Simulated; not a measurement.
**ZrS: vibrations against volume**

Aim: for ZrS, tighten the relaxation for response calculations and follow the modes with volume.

The COD entry's cell or inner coordinates are ideal or old and differ from later refinements, so a difference from it is no clean test against experiment.

Computed with an electronic-structure code (DFT LDA, scalar-relativistic, plane waves, PAW, unless a step's input says otherwise).

2 further runs of the same task are left out: 2 set aside as unsound or not needed.

## (1) The starting structure

It takes space group Fm-3m (No. 225, cubic). The conventional cell has a = 5.134 Å, b = 5.134 Å, c = 5.134 Å, α = 90.00°, β = 90.00°, γ = 90.00°. Zr (site symmetry m-3m) has 6 S at 2.57 Å in its first shell of neighbours. Around S (site symmetry m-3m) lie 6 Zr at 2.57 Å.

Coordinates:

```
CELL_PARAMETERS angstrom
0.00000 2.56676 2.56676
2.56676 0.00000 2.56676
2.56676 2.56676 0.00000
ATOMIC_POSITIONS crystal
Zr 0.00000 0.00000 0.00000
S 0.50000 0.50000 0.50000
```

This cell was relaxed beforehand with the same method: volume 16.91 Å³/atom, gap on the mesh none (metal).

## (2) A stricter relaxation, with the smearing for a metal

Response functions are second derivatives at a minimum, so forces and stress are first brought close to zero on the mesh and occupations that the response runs use.

The input, input.yaml:

```yaml
crystal:
  lattice:
    - [0.0, 2.5667624752, 2.5667624752]
    - [2.5667624752, 0.0, 2.5667624752]
    - [2.5667624752, 2.5667624752, 0.0]
  atoms:
    - { symbol: Zr, position: [0.0, 0.0, 0.0] }
    - { symbol: S, position: [0.5, 0.5, 0.5] }
basis:
  ecutwfc: 420
kpoints:
  mp_grid: { grid: [16, 16, 16] }
hamiltonian:
  xc: lda
scf:
  occupations: { method: fermi_dirac, width: 0.15 }
output:
  forces: true
  stress: true
  eigenvalues: true
  write_density: true
  write_potential: true
  elf: true
  volumetric_format: npy
relax:
  adjacent_minimum: "off"
  f_tol: 0.001
  max_steps: 60
  cell: { stress_tol: 0.01 }
```

Launch:

```
dft run input.yaml --threads 2 --pin off --max-ram 6144MiB --backend cpu --events-out ev --progress --plain --runs-dir out
```

The log of the run:

```text
Warning: RAYON_NUM_THREADS=2 ignored (pool sized by the plan → 2); use --threads N
band count auto-derived: 14 (N_el = 18.0; filled up to band 9; 13 by the electrons, moments and atoms)
Engine: dft, x86_64-unknown-linux-gnu
Pseudopotentials: kind: paw
Pseudopotential: Zr, paw, valence charge 12, recommended cutoff 420 eV (normal), Zr.paw
Pseudopotential: S, paw, valence charge 6, recommended cutoff 420 eV (normal), S.paw
Functional definition: SPW92
  exchange = slater_x
  correlation = pw_c
Crystal: 2 atoms, lattice volume = 33.821 Å³
Basis set: ecut = 420 eV, 645 PW (Γ)
Bands: 14, of which v1, the nominal top of the filled ones, is band 9 counted from 1 (8 counted from 0)
Symmetry: 48 space group operations
Space group: Fm-3m (ITA 225), of the structure as read, at distance tolerance 3.2e-5 Å
k-points: 145 of 4096
Non-local potential: Zr, projectors of the file, l = 0: 3, l = 1: 2, l = 2: 2, l = 3: 2
Non-local potential: S, projectors of the file, l = 0: 2, l = 1: 2, l = 2: 2
PAW form: soft (Blöchl's): semilocal exchange-correlation on the pseudo side does not see the compensation charge
PAW frozen core: Zr, regenerated for the run's functional, and the local potential with it (the file was generated under x = pbe(κ = 0.804, μ = 0.2195149727645171), c = pbe(β = 0.06672455060314922))
PAW frozen core: S, regenerated for the run's functional, and the local potential with it (the file was generated under x = pbe(κ = 0.804, μ = 0.2195149727645171), c = pbe(β = 0.06672455060314922))
PAW one-centre angular grid: Zr, 590 points (default); XC on 64 Gauss nodes
PAW one-centre angular grid: S, 110 points (default); XC on 64 Gauss nodes
Initial density: superposition of atomic densities (neutral atoms: chi_scale 0, normalization atom), corrected by the library's trained network
Initial wavefunctions: pseudopotential atomic-orbital guess
Functional: x = slater, c = lda
SCF iter   1: F=—  HF=-4950.239532 eV  |F-HF|=—  |Δ(HF+E_count)|=         —  Δρ=5.30e-3  dr2=3.54e-3  ethr=1.77e-3  ⟨swp⟩=5.1  Hψ=11222  notcnv=0
preconditioner: auto → Kerker (q_TF=auto, 2.456 Å⁻¹)  [metal: Δε(μ)=0.022 eV  Ē_g=9.634 eV  σ=0.150 eV  W_gap=0.04  n_scr=14 (ndim 8)  ℏωp=20.2 eV  f_vac=0.000  D(μ)=1.22/eV (n_scr^D=14)]
SCF iter   2: F=—  HF=-4950.237344 eV  |F-HF|=—  |Δ(HF+E_count)|=   2.19e-3  Δρ=3.12e-3  dr2=1.35e-3  ethr=1.97e-5  ⟨swp⟩=1.6  Hψ=3342  notcnv=0
SCF iter   3: F=—  HF=-4950.237010 eV  |F-HF|=—  |Δ(HF+E_count)|=   3.34e-4  Δρ=2.25e-4  dr2=8.11e-6  ethr=7.51e-6  ⟨swp⟩=1.0  Hψ=2032  notcnv=0
SCF iter   4: F=—  HF=-4950.237007 eV  |F-HF|=—  |Δ(HF+E_count)|=   2.59e-6  Δρ=9.45e-5  dr2=1.56e-6  ethr=4.51e-8  ⟨swp⟩=2.1  Hψ=2714  notcnv=0
SCF iter   5: F=—  HF=-4950.237007 eV  |F-HF|=—  |Δ(HF+E_count)|=   6.25e-8  Δρ=1.96e-5  dr2=1.56e-7  ethr=8.66e-9  ⟨swp⟩=2.5  Hψ=3017  notcnv=0
SCF iter   6: F=-4950.237007 eV  HF=-4950.237007 eV  |F-HF|=6.87e-9  |Δ(HF+E_count)|=   3.32e-8  Δρ=6.34e-6  dr2=1.51e-8  ethr=5.56e-10  ⟨swp⟩=7.1  Hψ=10531  notcnv=0
SCF 1 converged in 6 iterations: F = -4950.237007 eV  dr2 = 1.51e-8
relax step   1: F+E_penalty+E_count = -4950.23700736 eV  Δ(F+E_penalty+E_count) = +0.000e0 eV  max|allowed force component| = 4.076e-30 eV/Å  Δτ_max = 0.0000 Å  P = +0.236 GPa  Ω = 33.821 Å³  (6 SCF iters, dr2 threshold 1.00e-7 eV, accepted)
Crystal: 2 atoms, lattice volume = 33.896 Å³
Initial density: handed on by an earlier stage of this run
Initial wavefunctions: those handed on with the density
iter 1 solved again at ethr=8.66e-9 eV; its pass at ethr=3.10e-3 eV (dr2=1.56e-6 eV) is discarded
SCF iter   1: F=—  HF=-4950.237022 eV  |F-HF|=—  |Δ(HF+E_count)|=         —  Δρ=5.64e-5  dr2=1.18e-6  ethr=8.66e-9  ⟨swp⟩=2.0  Hψ=12493  notcnv=0
preconditioner: auto → Kerker (q_TF=auto, 2.455 Å⁻¹)  [metal: Δε(μ)=0.025 eV  Ē_g=9.629 eV  σ=0.150 eV  W_gap=0.04  n_scr=14 (ndim 8)  ℏωp=20.2 eV  f_vac=0.000  D(μ)=1.22/eV (n_scr^D=14)]
SCF iter   2: F=—  HF=-4950.237022 eV  |F-HF|=—  |Δ(HF+E_count)|=   3.31e-7  Δρ=3.37e-5  dr2=4.39e-7  ethr=6.58e-9  ⟨swp⟩=1.1  Hψ=2039  notcnv=0
SCF iter   3: F=-4950.237022 eV  HF=-4950.237022 eV  |F-HF|=5.27e-9  |Δ(HF+E_count)|=   1.42e-7  Δρ=7.46e-6  dr2=2.22e-8  ethr=7.75e-10  ⟨swp⟩=5.9  Hψ=11379  notcnv=0
SCF 2 converged in 3 iterations: F = -4950.237022 eV  dr2 = 2.22e-8
relax step   2: F+E_penalty+E_count = -4950.23702177 eV  Δ(F+E_penalty+E_count) = -1.441e-5 eV  max|allowed force component| = 1.906e-30 eV/Å  Δτ_max = 0.0000 Å  P = -0.109 GPa  Ω = 33.896 Å³  energy of the carried Pulay correction = -1.533e-5 eV  (3 SCF iters, dr2 threshold 1.39e-7 eV, accepted)
Crystal: 2 atoms, lattice volume = 33.873 Å³
iter 1 solved again at ethr=3.53e-10 eV; its pass at ethr=3.10e-3 eV (dr2=6.36e-8 eV) is discarded
SCF iter   1: F=—  HF=-4950.237035 eV  |F-HF|=—  |Δ(HF+E_count)|=         —  Δρ=1.27e-5  dr2=3.94e-8  ethr=3.53e-10  ⟨swp⟩=2.0  Hψ=12493  notcnv=0
preconditioner: auto → Kerker (q_TF=auto, 2.455 Å⁻¹)  [metal: Δε(μ)=0.025 eV  Ē_g=9.633 eV  σ=0.150 eV  W_gap=0.04  n_scr=14 (ndim 8)  ℏωp=20.2 eV  f_vac=0.000  D(μ)=1.22/eV (n_scr^D=14)]
SCF iter   2: F=-4950.237035 eV  HF=-4950.237035 eV  |F-HF|=8.22e-9  |Δ(HF+E_count)|=   1.95e-8  Δρ=6.68e-6  dr2=1.09e-8  ethr=1.65e-10  ⟨swp⟩=5.6  Hψ=10220  notcnv=0
SCF 3 converged in 2 iterations: F = -4950.237035 eV  dr2 = 1.09e-8
relax step   3: F+E_penalty+E_count = -4950.23703474 eV  Δ(F+E_penalty+E_count) = -1.297e-5 eV  max|allowed force component| = 7.930e-31 eV/Å  Δτ_max = 0.0000 Å  P = -0.001 GPa  Ω = 33.873 Å³  energy of the carried Pulay correction = -1.049e-5 eV  (2 SCF iters, dr2 threshold 2.96e-8 eV, accepted)
Initial wavefunctions: pseudopotential atomic-orbital guess (no wavefunctions were taken with the density)
iter 1 solved again at ethr=1.20e-7 eV; its pass at ethr=3.10e-3 eV (dr2=2.16e-5 eV) is discarded
SCF iter   1: F=—  HF=-4950.237046 eV  |F-HF|=—  |Δ(HF+E_count)|=         —  Δρ=7.22e-6  dr2=1.14e-8  ethr=1.20e-7  ⟨swp⟩=3.0  Hψ=16838  notcnv=0
SCF iter   2: F=—  HF=-4950.237046 eV  |F-HF|=—  |Δ(HF+E_count)|=   5.06e-7  Δρ=3.94e-6  dr2=3.77e-9  ethr=6.35e-11  ⟨swp⟩=2.2  Hψ=3144  notcnv=0
SCF iter   3: F=—  HF=-4950.237046 eV  |F-HF|=—  |Δ(HF+E_count)|=   1.66e-9  Δρ=6.60e-7  dr2=1.83e-10  ethr=2.10e-11  ⟨swp⟩=2.5  Hψ=2705  notcnv=0
SCF iter   4: F=—  HF=-4950.237046 eV  |F-HF|=—  |Δ(HF+E_count)|=  4.91e-11  Δρ=1.73e-7  dr2=9.54e-12  ethr=1.02e-12  ⟨swp⟩=2.6  Hψ=3417  notcnv=0
SCF iter   5: F=-4950.237046 eV  HF=-4950.237046 eV  |F-HF|=1.82e-12  |Δ(HF+E_count)|=  9.09e-13  Δρ=5.19e-8  dr2=5.62e-13  ethr=1.00e-12  ⟨swp⟩=3.0  Hψ=8032  notcnv=0
SCF 4 converged in 5 iterations: F = -4950.237046 eV  dr2 = 5.62e-13
relax step   4: F+E_penalty+E_count = -4950.23704613 eV  Δ(F+E_penalty+E_count) = -1.139e-5 eV  max|allowed force component| = 1.931e-30 eV/Å  Δτ_max = 0.0000 Å  P = -0.000 GPa  Ω = 33.873 Å³  stress off target by 1.12e-4 GPa  SCF on the basis re-selected at this cell (its energy is not comparable with the rows above)  (5 SCF iters)
basis re-selected at this cell: Δ(F+E_penalty+E_count) = -1.139e-5 eV, ΔP = +0.000 GPa vs the last step (what re-selecting the basis moved, of the pressure what is left beyond the Pulay correction that the steps carried, after the strain that the cell walked since its last selection, with what the two solves' SCF thresholds leave and, on support functions, any second-order correction that the steps lacked; it is no measure of the basis error at this ecutwfc). This SCF's stress stands 1.12e-4 GPa from its target on what of the cell is left free (relax.cell.stress_tol is 1.00e-2 GPa) and its largest allowed force component is 1.93e-30 eV/Å (relax.f_tol is 1.00e-3 eV/Å): within both
SCF converged after 5 iterations
Free energy (F): -4950.237046 eV
Harris-Foulkes:  -4950.237046 eV  (|F-HF|=1.82e-12)
Internal energy: -4950.145802 eV  (E = F + TS)
E sigma→0 (E₀):  -4950.191424 eV
Entropy (-TS):   -0.091244 eV (-45.622 meV/atom)
Fermi energy:    15.403995 eV
--- Per-component energies (eV) ---
  E_band       = -57.168858
  E_kinetic    = 448.784500
  E_local      = -667.327047  (includes V_loc(G=0)·N_el)
  E_nonlocal   = 112.967342
  E_hartree    = 210.407146
  E_xc         = -260.407758
  E_vxc        = -283.192770  (∫ρ·V_xc dr)
  E_paw        = -3418.251065  (= ΣΔE_a)
  E_vpaw       = -89.215200  (= ΣTr[D̂ρ^β])
  E_aug_tail   = 0.000025  (compensation charges beyond the density's cutoff)
  E_ewald      = -1376.842544
  E_core_change = 0.523598  (= ΣΔE_core)
  E_smearing   = -0.091244  (= −TS)
  E_closure    = 0.000000  (closes the sum)
  Σ components = -4950.237046   (vs F -4950.237046, Δ=0.00e0)
--- Forces (eV/Å), atoms counted from 1 ---
  atom   1  Zr    -0.00000000     0.00000000    -0.00000000
  atom   2  S      0.00000000     0.00000000     0.00000000
  max |Σ_I F_I| component: 1.66e-30 eV/Å
--- Stress (GPa, compression-positive) ---
       -0.000112      -0.000000      -0.000000
       -0.000000      -0.000112      -0.000000
       -0.000000      -0.000000      -0.000112
  P = ⅓ Tr σ = -0.0001 GPa (-0.001 kbar)
--- Band table (eV; the first three rows and the last of 145) ---
  k-point 0: bands = ["-34.2783", "-12.2936", "-12.2936", "-12.2936", "-0.6412", "11.9331", "11.9331", "11.9331", "13.9114", "13.9114", "13.9114", "14.6475", "14.6475", "17.7846"]
  k-point 1: bands = ["-34.2769", "-12.3122", "-12.2951", "-12.2951", "-0.5832", "11.5862", "11.6871", "11.6871", "14.0148", "14.0148", "14.0637", "14.9559", "14.9559", "18.0222"]
  k-point 2: bands = ["-34.2729", "-12.3645", "-12.2994", "-12.2994", "-0.4151", "10.8227", "11.1735", "11.1735", "14.2612", "14.2612", "14.3291", "15.7157", "15.7157", "18.6497"]
  k-point 144: bands = ["-34.2297", "-12.5428", "-12.5428", "-12.4581", "0.6367", "9.1146", "9.4110", "9.4110", "15.4600", "15.4600", "17.3469", "18.0378", "18.0751", "23.7294"]
--- Relaxed structure (3 steps of the walk, 3 accepted, 1 SCFs on fresh bases) ---
  F+E_penalty+E_count = -4950.23704613 eV   max|allowed force component| = 1.931e-30 eV/Å   (the final SCF, on the basis selected at the relaxed cell)
  cell:  # Å, volume = 33.8726 Å³
    - [-2.802454618092574e-34, 2.5680649654204144, 2.5680649654204144]
    - [2.5680649654204144, -2.2929174148030154e-34, 2.5680649654204144]
    - [2.5680649654204144, 2.5680649654204144, 4.585834829606031e-34]
  atoms:
    - { symbol: Zr, position: [5.6177373284320145e-37, -5.3734878793703735e-37, -8.304481268106398e-37] }
    - { symbol: S, position: [0.5, 0.5, 0.5] }
```

It took 16 s on 2 threads of Intel Xeon at 2.50GHz (Skylake/Cascade Lake), shared host; peak memory 0.4 GiB.

Relaxation path:

```csv
step,energy from step 1 (eV/cell),largest force component (eV/Å),pressure (GPa),volume (Å³)
1,0.0000,0.0000,0.24,33.82
2,0.0000,0.0000,-0.11,33.90
3,0.0000,0.0000,0.00,33.87
4,0.0000,0.0000,0.00,33.87
```

Step 1 is the start. Step 4 repeats the geometry before it on a plane-wave basis chosen anew for that cell, so its energy need not be comparable with the rows above.

Lengths and angles in the start's conventional setting:

|  | before | after | change |
| --- | --- | --- | --- |
| a (Å) | 5.134 | 5.136 | +0.1 % |
| b (Å) | 5.134 | 5.136 | +0.1 % |
| c (Å) | 5.134 | 5.136 | +0.1 % |
| volume (Å³/atom) | 16.91 | 16.94 | +0.2 % |
| shortest distance (Å) | 2.567 | 2.568 | +0.1 % |
| space group (0.01 Å) | Fm-3m | Fm-3m | same |

Forces and stress were held to the start's 48 operations: a distortion of lower symmetry was not tested.

The maps below are laid out on this run's own conventional cell (a, b, c = 5.136, 5.136, 5.136 Å).

Density in a lattice plane of the grid's cell (edges 5.14 and 5.14 Å, at 0.000 of the third edge), which holds Zr and S.

Values in e/Å³, 12 rows by 12 columns:
```
3.94 3.01 0.78 0.32 0.65 1.12 0.98 1.12 0.65 0.32 0.78 3.01
1.24 0.78 0.27 0.19 0.34 0.65 0.83 0.65 0.34 0.19 0.27 0.78
0.40 0.32 0.19 0.15 0.19 0.32 0.40 0.32 0.19 0.15 0.19 0.32
0.83 0.65 0.34 0.19 0.27 0.78 1.24 0.78 0.27 0.19 0.34 0.65
0.98 1.12 0.65 0.32 0.78 3.01 3.94 3.01 0.78 0.32 0.65 1.12
0.08 0.98 0.83 0.40 1.24 3.94 2.68 3.94 1.24 0.40 0.83 0.98
0.98 1.12 0.65 0.32 0.78 3.01 3.94 3.01 0.78 0.32 0.65 1.12
0.83 0.65 0.34 0.19 0.27 0.78 1.24 0.78 0.27 0.19 0.34 0.65
0.40 0.32 0.19 0.15 0.19 0.32 0.40 0.32 0.19 0.15 0.19 0.32
1.24 0.78 0.27 0.19 0.34 0.65 0.83 0.65 0.34 0.19 0.27 0.78
3.94 3.01 0.78 0.32 0.65 1.12 0.98 1.12 0.65 0.32 0.78 3.01
2.68 3.94 1.24 0.40 0.83 0.98 0.08 0.98 0.83 0.40 1.24 3.94
```
Columns run along the first of these edges and rows up along the second, over one cell in 12 and 12 even steps from the bottom left corner. Atoms in the plane (fractional): Zr at (0.00, 0.00), Zr at (0.50, 0.50), S at (0.00, 0.50), S at (0.50, 0.00).

ELF in the same plane.

Ten even steps from ' ' (0.00) to '@' (0.82):
```
--**@@@@++::--##@@@@##--..--##@@@@##--::++@@@@**
%%@@@@##==::--**@@@@@@%%##%%@@@@@@**--::==##@@@@
%%##**==::..::++%%@@@@@@@@@@@@@@%%++--..::==**##
--::::......::==++**##%%%%%%####++==::......::::
--------::::::::::--------------::::::::::------
%%%%##**++==::......::::--::::......::==++####%%
@@@@@@@@%%++::..::==**##%%##**==::..--++%%@@@@@@
##%%@@@@@@**--::==##@@@@%%@@@@##==::--**@@@@@@%%
..--##@@@@##--::++@@@@**--**@@@@++::--##@@@@##--
    ++@@@@##--::**@@##::  ::##@@**::--##@@@@++  
..--##@@@@##--::++@@@@**--**@@@@++::--##@@@@##--
##%%@@@@@@**--::==##@@@@%%@@@@##==::--**@@@@@@%%
@@@@@@@@%%++--..::==**##%%##**==::..::++%%@@@@@@
%%%%####++==::......::::--::::......::==++**##%%
--------::::::::::--------------::::::::::------
--::::......::==++####%%%%%%##**++==::......::::
%%##**==::..--++%%@@@@@@@@@@@@@@%%++::..::==**##
%%@@@@##==::--**@@@@@@%%##%%@@@@@@**--::==##@@@@
--**@@@@++::--##@@@@##--..--##@@@@##--::++@@@@**
  ::##@@**::--##@@@@++      ++@@@@##--::**@@##::
```
Columns run along the first of these edges and rows up along the second, over one cell in 24 and 20 even steps from the bottom left corner. Atoms in the plane (fractional): Zr at (0.00, 0.00), Zr at (0.50, 0.50), S at (0.00, 0.50), S at (0.50, 0.00).

Both are smooth fields of the valence electrons: close to the nuclei they are not physical.

Maxima of ELF outside the ion cores: 0.83 in the shell around S, 0.8 Å from S.

## (3) Phonons at rest

The input, input.yaml:

```yaml
crystal:
  lattice:
    - [0.0, 2.5680649654, 2.5680649654]
    - [2.5680649654, 0.0, 2.5680649654]
    - [2.5680649654, 2.5680649654, 0.0]
  atoms:
    - { symbol: Zr, position: [0.0, 0.0, 0.0] }
    - { symbol: S, position: [0.5, 0.5, 0.5] }
basis:
  ecutwfc: 420
kpoints:
  mp_grid: { grid: [16, 16, 16] }
hamiltonian:
  xc: lda
scf:
  occupations: { method: fermi_dirac, width: 0.15 }
output:
  eigenvalues: true
phonons:
  method: dfpt
  eigenvectors: true
  qmesh: [4, 4, 4]
  temperatures: { t_max: 1000, t_step: 100 }
  qpath:
    path:
      - [[0.0, 0.0, 0.0], [0.5, 0.0, 0.5], [0.625, 0.25, 0.625]]
      - [[0.375, 0.375, 0.75], [0.0, 0.0, 0.0], [0.5, 0.5, 0.5], [0.5, 0.25, 0.75], [0.5, 0.0, 0.5]]
    npoints: 8
```

Launch:

```
dft run input.yaml --threads 2 --pin off --max-ram 6144MiB --backend cpu --events-out ev --progress --plain --runs-dir out
```

The log of the run, cut to the lines that bear on the results:

```text
Warning: RAYON_NUM_THREADS=2 ignored (pool sized by the plan → 2); use --threads N
band count auto-derived: 14 (N_el = 18.0; filled up to band 9; 13 by the electrons, moments and atoms)
[...]
[... 4 set-up lines as earlier in the session ...]
[...]
Crystal: 2 atoms, lattice volume = 33.873 Å³
Basis set: ecut = 420 eV, 645 PW (Γ), exchange–correlation on 50×50×50 points (8 copies of the dense FFT grid, shifted against one another)
Bands: 14, of which v1, the nominal top of the filled ones, is band 9 counted from 1 (8 counted from 0)
[... 1 set-up line as earlier in the session ...]
k-points: 145 of 4096
[...]
  q = [0.0000, -0.5000, -0.5000] (star 3, 4 solved perturbations in 1940 linear systems a pass and spin channel, the states on 621 of 4096 k-point pairs; hermiticity 2.67e-7, symmetrization 6.84e-14): -140.83 -58.22 -58.22 306.29 306.29 333.95
  q = [0.2500, -0.5000, -0.2500] (star 6, 4 solved perturbations in 3498 linear systems a pass and spin channel, the states on 1160 of 4096 k-point pairs; hermiticity 2.67e-7, symmetrization 4.83e-14): -87.25 -87.25 117.99 318.60 318.60 331.97
  sum rule: each row above includes the acoustic sum rule's correction from the zone centre's row sums; it moved no ω² by more than (2.15 cm⁻¹)²
  mesh force constants: q→R imaginary residual 6.20e-18; ASR residual 1.546e-3 → 0.000e0 eV/Å²; symmetrization residual 7.105e-15 eV/Å²
  interpolated dispersion: 50 rows × 6 modes
  density of states and harmonic sums: on the 24×24×24 q-mesh, interpolated from the force constants of a 4×4×4 supercell (no non-analytic term)
  largest difference from the sums on the solved wave vectors: F 3.72e-2 eV, S 5.31e-5 and C_V 1.59e-5 eV/K
[...]
```

Run time: 27 min. Hardware: 2 threads of Intel Xeon at 2.50GHz (Skylake/Cascade Lake), shared host; peak memory 3.9 GiB.

Frequencies at the path's corners, from the force constants of the 4×4×4 mesh (cm⁻¹):

```
point               frequencies
    X  141i 58i 58i 306 306 334
    U    100i 17 48 320 325 331
    K    100i 17 48 320 325 331
    L    32 125 125 322 322 354
    W   87i 87i 118 319 319 332
```

Phonon density of states in bins of 20 cm⁻¹:

| bin centre (cm⁻¹) | share of modes (%) |
| --- | --- |
| -140 | 0.2 |
| -120 | 0.9 |
| -100 | 2.1 |
| -80 | 3.9 |
| -60 | 4.0 |
| -40 | 2.4 |
| -20 | 1.4 |
| 0 | 1.3 |
| 20 | 1.5 |
| 40 | 2.6 |
| 60 | 5.1 |
| 80 | 6.6 |
| 100 | 8.2 |
| 120 | 9.7 |
| 140 | 0.3 |
| 160 | 0.0 |
| 180 | 0.0 |
| 200 | 0.0 |
| 220 | 0.0 |
| 240 | 0.0 |
| 260 | 0.0 |
| 280 | 3.7 |
| 300 | 10.1 |
| 320 | 21.9 |
| 340 | 13.8 |
| 360 | 0.5 |

With imaginary modes the harmonic sums leave part of the spectrum out, so they are not quoted.

## (4) The cell at 0.98 of its volume

The input, input.yaml:

```yaml
crystal:
  lattice:
    - [0.0, 2.5508291108, 2.5508291108]
    - [2.5508291108, 0.0, 2.5508291108]
    - [2.5508291108, 2.5508291108, 0.0]
  atoms:
    - { symbol: Zr, position: [0.0, 0.0, 0.0] }
    - { symbol: S, position: [0.5, 0.5, 0.5] }
basis:
  ecutwfc: 420
kpoints:
  mp_grid: { grid: [16, 16, 16] }
hamiltonian:
  xc: lda
scf:
  occupations: { method: fermi_dirac, width: 0.15 }
output:
  forces: true
  stress: true
  eigenvalues: true
```

Launch:

```
dft run input.yaml --threads 2 --pin off --max-ram 6144MiB --backend cpu --events-out ev --progress --plain --runs-dir out
```

The log of the run, cut to the lines that bear on the results:

```text
Warning: RAYON_NUM_THREADS=2 ignored (pool sized by the plan → 2); use --threads N
band count auto-derived: 14 (N_el = 18.0; filled up to band 9; 13 by the electrons, moments and atoms)
[...]
[... 4 set-up lines as earlier in the session ...]
[...]
Crystal: 2 atoms, lattice volume = 33.195 Å³
Basis set: ecut = 420 eV, 645 PW (Γ)
Bands: 14, of which v1, the nominal top of the filled ones, is band 9 counted from 1 (8 counted from 0)
[... 2 set-up lines as earlier in the session ...]
k-points: 145 of 4096
[...]
SCF iter   1: F=—  HF=-4950.232718 eV  |F-HF|=—  |Δ(HF+E_count)|=         —  Δρ=5.28e-3  dr2=3.30e-3  ethr=1.77e-3  ⟨swp⟩=5.1  Hψ=11232  notcnv=0
[...]
SCF iter   6: F=-4950.230260 eV  HF=-4950.230260 eV  |F-HF|=6.84e-9  |Δ(HF+E_count)|=   4.01e-8  Δρ=6.00e-6  dr2=1.35e-8  ethr=5.56e-10  ⟨swp⟩=4.0  Hψ=6370  notcnv=0
[...]
SCF converged after 6 iterations
Free energy (F): -4950.230260 eV
[...]
E sigma→0 (E₀):  -4950.185967 eV
Entropy (-TS):   -0.088585 eV (-44.293 meV/atom)
Fermi energy:    15.751844 eV
[...]
--- Forces (eV/Å), atoms counted from 1 ---
  atom   1  Zr    -0.00000000     0.00000000    -0.00000000
  atom   2  S      0.00000000     0.00000000    -0.00000000
[...]
--- Stress (GPa, compression-positive) ---
        3.270242      -0.000000      -0.000000
        0.000000       3.270242       0.000000
       -0.000000      -0.000000       3.270242
  P = ⅓ Tr σ = 3.2702 GPa (32.702 kbar)
--- Band table (eV; the first three rows and the last of 145) ---
  k-point 0: bands = ["-33.8855", "-11.9019", "-11.9019", "-11.9019", "-0.3857", "12.2817", "12.2817", "12.2817", "14.2111", "14.2111", "14.2111", "14.9703", "14.9703", "18.3193"]
[...]
```

Wall time 4.2 s (2 threads of Intel Xeon at 2.50GHz (Skylake/Cascade Lake), shared host); peak memory 0.38 GiB.

(Part 1 of 2 ends here.)
